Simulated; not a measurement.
# Br: energies, forces and stress near the listed structure

A set of self-consistent runs on Br under swapped elements, distortions that keep the symmetry, other functionals, to map its energy surface near the listed cell.

Program: an electronic-structure code. Level of theory: DFT PBE, scalar-relativistic, plane waves, PAW. These are calculated values, not measurements.

2 further runs of the same task are left out: 2 that didn't finish.

### 1 The system as given

The structure is cubic, space group Pm-3m (No. 221). Conventional cell: a = 4.598 Å, b = 4.598 Å, c = 4.598 Å, α = 90.00°, β = 90.00°, γ = 90.00°. Br (site symmetry 4/mmm) is surrounded by 8 Br at 3.25 Å.

Coordinates:

```
Br
1.0
     4.59764    0.00000    0.00000
     0.00000    4.59764    0.00000
     0.00000    0.00000    4.59764
Br
3
Direct
  0.50000 0.00000 0.00000
  0.00000 0.50000 0.00000
  0.00000 0.00000 0.50000
```

The structure comes from the Materials Project (structure only).

### 2 Functional and cell changed: LDA

Against the listed cell: strain xx, yy, zz, yz, xz, xy = +0.8, +0.8, +0.8, +0.0, +0.0, +0.0 %.

input.yaml reads:

```yaml
crystal:
  lattice:
    - [4.634835294, 0.0, 0.0]
    - [0.0, 4.634835294, 0.0]
    - [0.0, 0.0, 4.634835294]
  atoms:
    - { symbol: Br, position: [0.5, 0.0, 0.0], spin: 1.0 }
    - { symbol: Br, position: [0.0, 0.5, 0.0], spin: 1.0 }
    - { symbol: Br, position: [0.0, 0.0, 0.5], spin: 1.0 }
basis:
  ecutwfc: 420
kpoints:
  mp_grid: { grid: [10, 10, 10] }
hamiltonian:
  xc: lda
scf:
  occupations: { method: gaussian, width: 0.1 }
output:
  forces: true
  stress: true
  eigenvalues: true
  populations: true
magnetization:
  spin_polarized: true
```

Run with:

```sh
$ dft run input.yaml --threads 1 --pin off --max-ram 2560MiB --backend cpu --events-out ev --progress --plain --runs-dir out
```

Standard output (excerpt; [...] marks lines left out):

```text
Warning: RAYON_NUM_THREADS=1 ignored (pool sized by the plan → 1); use --threads N
[...]
Pseudopotentials: kind: paw
Pseudopotential: Br, paw, valence charge 7, recommended cutoff 420 eV (normal), Br.paw
Functional definition: SPW92
[...]
Crystal: 3 atoms, lattice volume = 99.564 Å³
Basis set: ecut = 420 eV, 1935 PW (Γ)
Bands: 16, of which v1, the nominal top of the filled ones, is band 11 counted from 1 (10 counted from 0)
Symmetry: 48 space group operations
Space group: Pm-3m (ITA 221), of the structure as read, at distance tolerance 4.6e-5 Å
Magnetic group: BNS 221.92 (UNI 1594), of the structure as read, at distance tolerance 4.6e-5 Å
k-points: 56 of 1000
[...]
Starting moments: Σ|m| = 3 μB on 3 of 3 sites
[...]
SCF iter   1: F=—  HF=-8079.592375 eV  |F-HF|=—  |Δ(HF+E_count)|=         —  Δρ=9.55e-3 (↑8.16e-3 ↓9.55e-3)  dr2=5.56e-2  dr2_m=5.53e-2  M=1.977 μB ∫|m|=1.987 μB  β_m=0.30  ethr=2.66e-4  ⟨swp⟩=1.1  Hψ=13216  notcnv=0
[...]
spin=Collinear: Kerker preconditioning applied to the charge; magnetization (m = ρ↑ − ρ↓) channel mixes plain (no charge-response kernel on spin).
[...]
spin-set hold released at iteration 2 (site moments show no strong build): the magnetisation degrees of freedom join the quasi-Newton model from the next iteration; the mixer history was kept
[...]
SCF iter  15: F=-8079.697083 eV  HF=-8079.697083 eV  |F-HF|=1.82e-12  |Δ(HF+E_count)|=   1.03e-9  Δρ=1.47e-8 (↑1.47e-8 ↓1.39e-8)  dr2=6.13e-13  dr2_m=2.98e-14  M=-0.000 μB ∫|m|=0.000 μB  ethr=1.00e-12  ⟨swp⟩=3.0  Hψ=4589  notcnv=0
[...]
WARN: the starting moments were not kept: the SCF closed with an absolute magnetisation of 6.5e-6 μB, where they sum to 3 μB in size (3 sites). That is at most 0.1 of that sum. Measured as dr2_m measures the in/out step, that magnetisation stands 3.8e-12 eV from none, at or under the [...]
SCF converged after 15 iterations
Magnetization: -0.0000 μB (10.5000 up, 10.5000 down)
Absolute magnetization: 0.0000 μB (∫|ρ↑−ρ↓|, with the PAW one-centre terms)
Spin contamination: 0.0000 ħ² per cell (⟨S²⟩ above its minimum at these occupations)
Per-site moments (μB) at R_I (Å): [(-2.0024774848032426e-6, 1.351895929753935), (-2.0024774847237557e-6, 1.351895929753935), (-2.0024774847577264e-6, 1.351895929753935)]
Free energy (F): -8079.697083 eV
[...]
E sigma→0 (E₀):  -8079.679380 eV
Entropy (-TS):   -0.035407 eV (-11.802 meV/atom)
Fermi energy:    1.629012 eV
[...]
--- Forces (eV/Å), atoms counted from 1 ---
  atom   1  Br     0.00000000    -0.00000000    -0.00000000
  atom   2  Br     0.00000000     0.00000000    -0.00000000
  atom   3  Br     0.00000000    -0.00000000     0.00000000
[...]
--- Stress (GPa, compression-positive) ---
       -4.451656      -0.000000       0.000000
       -0.000000      -4.451656       0.000000
        0.000000       0.000000      -4.451656
  P = ⅓ Tr σ = -4.4517 GPa (-44.517 kbar)
--- Band table (eV; the first three rows and the last of 112) ---
  k-point 0 ↑: bands = ["-13.4700", "-11.8304", "-11.8304", "-1.9223", "-1.9223", "-1.9223", "0.7173", "0.7173", "0.7173", "1.9269", "1.9269", "1.9269", "6.5170", "8.5436", "9.7278", "9.7278"]
[...]
--- Löwdin populations: 3 sites ---
  site symbol       q [e]    m [muB]
     0     Br      6.9816    -0.0000
     1     Br      6.9816    -0.0000
     2     Br      6.9816    -0.0000
  spilling = 0.002625 (of n_electrons = 21.000000)
```

It took 31 s on 1 thread of an x86-64 CPU, shared host; peak memory 0.42 GiB.

Site by site:

```csv
atom,Löwdin electrons
Br1,6.98
Br2,6.98
Br3,6.98
```

### 3 Substitution of an element, cell strained: Br → I, first probe

Against the listed cell: I takes all sites of Br, and lengths are scaled by 1.095 as a first guess of the size; strain xx, yy, zz, yz, xz, xy = +3.1, +3.1, +3.1, +0.0, +0.0, +0.0 %.

input.yaml reads:

```yaml
crystal:
  lattice:
    - [5.1898789926, 0.0, 0.0]
    - [0.0, 5.1898789926, 0.0]
    - [0.0, 0.0, 5.1898789926]
  atoms:
    - { symbol: I, position: [0.5, 0.0, 0.0] }
    - { symbol: I, position: [0.0, 0.5, 0.0] }
    - { symbol: I, position: [0.0, 0.0, 0.5] }
basis:
  ecutwfc: 420
kpoints:
  mp_grid: { grid: [4, 4, 4] }
hamiltonian:
  xc: pbe
scf:
  occupations: { method: gaussian, width: 0.1 }
output:
  forces: true
  stress: true
  eigenvalues: true
```

Run with:

```sh
$ dft run input.yaml --threads 1 --pin off --max-ram 2560MiB --backend cpu --events-out ev --progress --plain --runs-dir out
```

Standard output (excerpt; [...] marks lines left out):

```text
Warning: RAYON_NUM_THREADS=1 ignored (pool sized by the plan → 1); use --threads N
[...]
[... 1 set-up line as earlier in the session ...]
Pseudopotential: I, paw, valence charge 17, recommended cutoff 420 eV (normal), I.paw
Functional definition: PBE
[...]
Crystal: 3 atoms, lattice volume = 139.789 Å³
Basis set: ecut = 420 eV, 2777 PW (Γ), exchange–correlation on 72×72×72 points (8 copies of the dense FFT grid, shifted against one another)
Bands: 31, of which v1, the nominal top of the filled ones, is band 26 counted from 1 (25 counted from 0)
[... 1 set-up line as earlier in the session ...]
Space group: Pm-3m (ITA 221), of the structure as read, at distance tolerance 5.2e-5 Å
k-points: 10 of 64
[...]
SCF iter   1: F=—  HF=-22537.311278 eV  |F-HF|=—  |Δ(HF+E_count)|=         —  Δρ=2.18e-3  dr2=9.39e-3  ethr=1.77e-3  ⟨swp⟩=9.3  Hψ=1518  notcnv=0
[...]
SCF iter   6: F=-22537.308093 eV  HF=-22537.308093 eV  |F-HF|=1.19e-8  |Δ(HF+E_count)|=   2.86e-8  Δρ=2.35e-6  dr2=5.11e-9  ethr=1.96e-10  ⟨swp⟩=8.2  Hψ=1316  notcnv=0
[...]
SCF converged after 6 iterations
Free energy (F): -22537.308093 eV
[...]
E sigma→0 (E₀):  -22537.290316 eV
Entropy (-TS):   -0.035555 eV (-11.852 meV/atom)
Fermi energy:    3.984761 eV
[...]
--- Forces (eV/Å), atoms counted from 1 ---
  atom   1  I      0.00000000    -0.00000000    -0.00000000
  atom   2  I      0.00000000    -0.00000000    -0.00000000
  atom   3  I      0.00000000    -0.00000000    -0.00000000
[...]
--- Stress (GPa, compression-positive) ---
       -1.175990       0.000000       0.000000
       -0.000000      -1.175990       0.000000
        0.000000       0.000000      -1.175990
  P = ⅓ Tr σ = -1.1760 GPa (-11.760 kbar)
--- Band table (eV; the first three rows and the last of 10) ---
[...]
```

Run time: 5.2 s. Hardware: 1 thread of an x86-64 CPU, shared host; peak memory 0.37 GiB.

### 4 Substitution of an element, cell strained: Br → I

Edit input.yaml of step 3 so:

```diff
@@ -12,3 +12,3 @@
 kpoints:
-  mp_grid: { grid: [4, 4, 4] }
+  mp_grid: { grid: [8, 8, 8] }
 hamiltonian:
@@ -21 +21,6 @@
   eigenvalues: true
+  populations: true
+  write_density: true
+  write_potential: true
+  elf: true
+  volumetric_format: npy
```

Run with:

```sh
$ dft run input.yaml --threads 1 --pin off --max-ram 2560MiB --backend cpu --events-out ev --progress --plain --runs-dir out
```

Standard output (excerpt; [...] marks lines left out):

```text
Warning: RAYON_NUM_THREADS=1 ignored (pool sized by the plan → 1); use --threads N
[...]
[... 3 set-up lines as earlier in the session ...]
[...]
Crystal: 3 atoms, lattice volume = 139.789 Å³
Basis set: ecut = 420 eV, 2777 PW (Γ), exchange–correlation on 72×72×72 points (8 copies of the dense FFT grid, shifted against one another)
Bands: 31, of which v1, the nominal top of the filled ones, is band 26 counted from 1 (25 counted from 0)
[... 2 set-up lines as earlier in the session ...]
k-points: 35 of 512
[...]
SCF iter   1: F=—  HF=-22537.333718 eV  |F-HF|=—  |Δ(HF+E_count)|=         —  Δρ=1.05e-3  dr2=2.33e-3  ethr=1.77e-3  ⟨swp⟩=9.3  Hψ=5346  notcnv=0
[...]
SCF iter   6: F=-22537.332204 eV  HF=-22537.332204 eV  |F-HF|=3.62e-9  |Δ(HF+E_count)|=   3.58e-9  Δρ=1.75e-6  dr2=4.17e-9  ethr=1.31e-10  ⟨swp⟩=9.0  Hψ=7228  notcnv=0
[...]
SCF converged after 6 iterations
Free energy (F): -22537.332204 eV
[...]
E sigma→0 (E₀):  -22537.317587 eV
Entropy (-TS):   -0.029233 eV (-9.744 meV/atom)
Fermi energy:    4.045790 eV
[...]
--- Forces (eV/Å), atoms counted from 1 ---
  atom   1  I      0.00000000    -0.00000000    -0.00000000
  atom   2  I      0.00000000    -0.00000000     0.00000000
  atom   3  I      0.00000000    -0.00000000     0.00000000
[...]
--- Stress (GPa, compression-positive) ---
       -1.253103      -0.000000       0.000000
       -0.000000      -1.253103       0.000000
        0.000000       0.000000      -1.253103
  P = ⅓ Tr σ = -1.2531 GPa (-12.531 kbar)
--- Band table (eV; the first three rows and the last of 35) ---
[...]
--- Löwdin populations: 3 sites ---
  site symbol       q [e]
     0      I     16.9765
     1      I     16.9765
     2      I     16.9765
  spilling = 0.001380 (of n_electrons = 51.000000)
```

Wall time 20 s (1 thread of an x86-64 CPU, shared host); peak memory 0.43 GiB.

Site by site:

```csv
atom,Löwdin electrons
I1,16.98
I2,16.98
I3,16.98
```

Density in a lattice plane of the grid's cell (edges 5.19 and 5.19 Å, at 0.000 of the third edge), which holds I.

Ten even steps from '0' (0.01 e/Å³) to '9' (19.02 e/Å³):
```
000000000136763100000000
000000000012321000000000
000000000000000000000000
000000000000000000000000
000000000000000000000000
000000000000000000000000
000000000000000000000000
321000000000000000000012
763100000000000000000136
985100000000000000000158
763100000000000000000136
321000000000000000000012
000000000000000000000000
000000000000000000000000
000000000000000000000000
000000000000000000000000
000000000000000000000000
000000000012321000000000
000000000136763100000000
000000000158985100000000
```
Columns run along the first of these edges and rows up along the second, over one cell in 24 and 20 even steps from the bottom left corner. Atoms in the plane (fractional): I at (0.50, 0.00), I at (0.00, 0.50).

ELF in the same plane.

Ten even steps from '0' (0.01) to '9' (0.75):
```
000025888742324788852000
000014788875457888741000
111112589888888898521111
554321368999999986312345
887643235799999753234678
888886322367876322368888
778898631123332113689887
456889852100000125898865
324789974100000147998742
933689985100000158998633
324789974100000147998742
456889852100000125898865
778898631123332113689887
888886322367876322368888
887643235799999753234678
554321368999999986312345
111112589888888898521111
000014788875457888741000
000025888742324788852000
000136888633933688863100
```
Columns run along the first of these edges and rows up along the second, over one cell in 24 and 20 even steps from the bottom left corner. Atoms in the plane (fractional): I at (0.50, 0.00), I at (0.00, 0.50).

Both are smooth fields of the valence electrons: close to the nuclei they are not physical.

The highest ELF values outside the cores: 0.76 beside I, off the lines to its neighbours, 1.3 Å from I.

### 5 A distortion that keeps the symmetry

Against the listed cell: strain xx, yy, zz, yz, xz, xy = -1.3, -1.3, -1.3, +0.0, +0.0, +0.0 %.

input.yaml reads:

```yaml
crystal:
  lattice:
    - [4.5395721853, 0.0, 0.0]
    - [0.0, 4.5395721853, 0.0]
    - [0.0, 0.0, 4.5395721853]
  atoms:
    - { symbol: Br, position: [0.5, 0.0, 0.0], spin: 1.0 }
    - { symbol: Br, position: [0.0, 0.5, 0.0], spin: 1.0 }
    - { symbol: Br, position: [0.0, 0.0, 0.5], spin: 1.0 }
basis:
  ecutwfc: 420
kpoints:
  mp_grid: { grid: [10, 10, 10] }
hamiltonian:
  xc: pbe
scf:
  occupations: { method: gaussian, width: 0.1 }
output:
  forces: true
  stress: true
  eigenvalues: true
  populations: true
magnetization:
  spin_polarized: true
```

Run with:

```sh
$ dft run input.yaml --threads 1 --pin off --max-ram 2560MiB --backend cpu --events-out ev --progress --plain --runs-dir out
```

Standard output (excerpt; [...] marks lines left out):

```text
Warning: RAYON_NUM_THREADS=1 ignored (pool sized by the plan → 1); use --threads N
[...]
[... 3 set-up lines as earlier in the session ...]
[...]
Crystal: 3 atoms, lattice volume = 93.550 Å³
Basis set: ecut = 420 eV, 1839 PW (Γ), exchange–correlation on 64×64×64 points (8 copies of the dense FFT grid, shifted against one another)
Bands: 16, of which v1, the nominal top of the filled ones, is band 11 counted from 1 (10 counted from 0)
[... 1 set-up line as earlier in the session ...]
Space group: Pm-3m (ITA 221), of the structure as read, at distance tolerance 4.5e-5 Å
Magnetic group: BNS 221.92 (UNI 1594), of the structure as read, at distance tolerance 4.5e-5 Å
k-points: 56 of 1000
[...]
Starting moments: Σ|m| = 3 μB on 3 of 3 sites
[...]
Free energy (F): -8347.768674 eV
[...]
E sigma→0 (E₀):  -8347.753261 eV
Entropy (-TS):   -0.030826 eV (-10.275 meV/atom)
Fermi energy:    2.616058 eV
[...]
--- Forces (eV/Å), atoms counted from 1 ---
  atom   1  Br    -0.00000000    -0.00000000     0.00000000
  atom   2  Br     0.00000000     0.00000000     0.00000000
  atom   3  Br     0.00000000    -0.00000000     0.00000000
[...]
--- Stress (GPa, compression-positive) ---
        0.243073      -0.000000       0.000000
        0.000000       0.243073       0.000000
        0.000000       0.000000       0.243073
  P = ⅓ Tr σ = 0.2431 GPa (2.431 kbar)
--- Band table (eV; the first three rows and the last of 112) ---
  k-point 0 ↑: bands = ["-12.8580", "-10.9574", "-10.9574", "-1.3176", "-1.3176", "-1.3176", "1.5502", "1.5502", "1.5502", "2.8771", "2.8771", "2.8771", "7.5395", "9.9042", "10.8192", "10.8192"]
[...]
--- Löwdin populations: 3 sites ---
  site symbol       q [e]    m [muB]
     0     Br      6.9799     0.1509
     1     Br      6.9799     0.1509
     2     Br      6.9799     0.1509
  spilling = 0.002876 (of n_electrons = 21.000000)
```

Wall time 31 s (1 thread of an x86-64 CPU, shared host); peak memory 0.43 GiB.

Per atom:

```
atom  moment in the atom's sphere (μB)  Löwdin electrons
 Br1                              0.14              6.98
 Br2                              0.14              6.98
 Br3                              0.14              6.98
```

### 6 Changed: mp_grid.grid [12, 12, 12], eigensolver.kind davidson, n_extra_bands 8

Edit input.yaml of step 5 so:

```diff
@@ -12,3 +12,3 @@
 kpoints:
-  mp_grid: { grid: [10, 10, 10] }
+  mp_grid: { grid: [12, 12, 12] }
 hamiltonian:
@@ -17,7 +17,8 @@
   occupations: { method: gaussian, width: 0.1 }
+  eigensolver: { kind: davidson }
+  n_extra_bands: 8
 output:
   forces: true
+  eigenvalues: true
   stress: true
-  eigenvalues: true
-  populations: true
 magnetization:
```

Run with:

```sh
$ dft run input.yaml --threads 1 --pin off --max-ram 2560MiB --backend cpu --events-out ev --progress --plain --runs-dir out
```

Standard output (excerpt; [...] marks lines left out):

```text
Warning: RAYON_NUM_THREADS=1 ignored (pool sized by the plan → 1); use --threads N
scf.n_extra_bands = 8 over 11 filled bands (N_el = 21.0): the run solves 19 bands
[...]
[... 3 set-up lines as earlier in the session ...]
[...]
Crystal: 3 atoms, lattice volume = 93.550 Å³
Basis set: ecut = 420 eV, 1839 PW (Γ), exchange–correlation on 64×64×64 points (8 copies of the dense FFT grid, shifted against one another)
Bands: 19, of which v1, the nominal top of the filled ones, is band 11 counted from 1 (10 counted from 0)
[... 2 set-up lines as earlier in the session ...]
Magnetic group: BNS 221.92 (UNI 1594), of the structure as read, at distance tolerance 4.5e-5 Å
k-points: 84 of 1728
[...]
Starting moments: Σ|m| = 3 μB on 3 of 3 sites
[...]
WARN: the starting moments were not kept: the SCF closed with an absolute magnetisation of 2.3e-4 μB, where they sum to 3 μB in size (3 sites). That is at most 0.1 of that sum. Measured as dr2_m measures the in/out step, that magnetisation stands 5.0e-9 eV from none, at or under the [...]
Magnetization: 0.0002 μB (10.5001 up, 10.4999 down)
Absolute magnetization: 0.0002 μB (∫|ρ↑−ρ↓|, with the PAW one-centre terms)
Spin contamination: 0.0000 ħ² per cell (⟨S²⟩ above its minimum at these occupations)
Per-site moments (μB) at R_I (Å): [(7.2240459732958e-5, 1.324109438813479), (7.224045973294159e-5, 1.324109438813479), (7.224045973294708e-5, 1.324109438813479)]
Free energy (F): -8347.771553 eV
[...]
E sigma→0 (E₀):  -8347.756722 eV
Entropy (-TS):   -0.029662 eV (-9.887 meV/atom)
Fermi energy:    2.616031 eV
[...]
--- Forces (eV/Å), atoms counted from 1 ---
  atom   1  Br    -0.00000000    -0.00000000     0.00000000
  atom   2  Br     0.00000000     0.00000000     0.00000000
  atom   3  Br     0.00000000     0.00000000     0.00000000
[...]
--- Stress (GPa, compression-positive) ---
        0.177036       0.000000      -0.000000
       -0.000000       0.177036       0.000000
        0.000000       0.000000       0.177036
  P = ⅓ Tr σ = 0.1770 GPa (1.770 kbar)
--- Band table (eV; the first three rows and the last of 168) ---
  k-point 0 ↑: bands = ["-12.7962", "-10.8903", "-10.8903", "-1.2617", "-1.2617", "-1.2617", "1.6053", "1.6053", "1.6053", "2.9498", "2.9498", "2.9498", "7.5659", "9.9241", "10.8436", "10.8436", "11.3735", "11.3735", "11.3735"]
[...]
```

It took 65 s on 1 thread of an x86-64 CPU, shared host; peak memory 0.43 GiB.

| run | ending | energy change | pressure (GPa) | gap (eV) | abs. moment (μB) | force (eV/Å) | cycles | time |
| --- | --- | --- | --- | --- | --- | --- | --- | --- |
| step 5 | converged | 0 | 0.2 | 0.00 | 0.45 | 0.00 | 14 | 31 s |
| variant | converged | -1.0 meV/atom | 0.2 | 0.00 | 0.00 | 0.00 | 17 | 65 s |

Changing the k-point mesh, solver and band count moves the energy by -1.0 meV/atom, and the absolute moment goes from 0.45 to 0.00 μB. The energy is not variational in the mesh, so the sign tells nothing. The moments differ too, so a change of magnetic state is mixed in. Cost: 17 SCF cycles against 14, 65 s against 31 s.

### 7 All points side by side

```
step                                               case  energy (meV/atom)  pressure (GPa)  largest force (eV/Å)  gap on the mesh (eV)
   2                   functional and cell changed: LDA                n/a            -4.5                  0.00                  0.00
   4  substitution of an element, cell strained: Br → I                n/a            -1.3                  0.00                  0.00
   5               a distortion that keeps the symmetry               +0.0             0.2                  0.00                  0.00
```

Energies are counted from step 5, with the smearing taken to zero. Other atoms or functionals have another zero of energy (n/a). A gap of 0.00 means none on the mesh at this level.

In words: The runs treat I without spin-orbit coupling. 
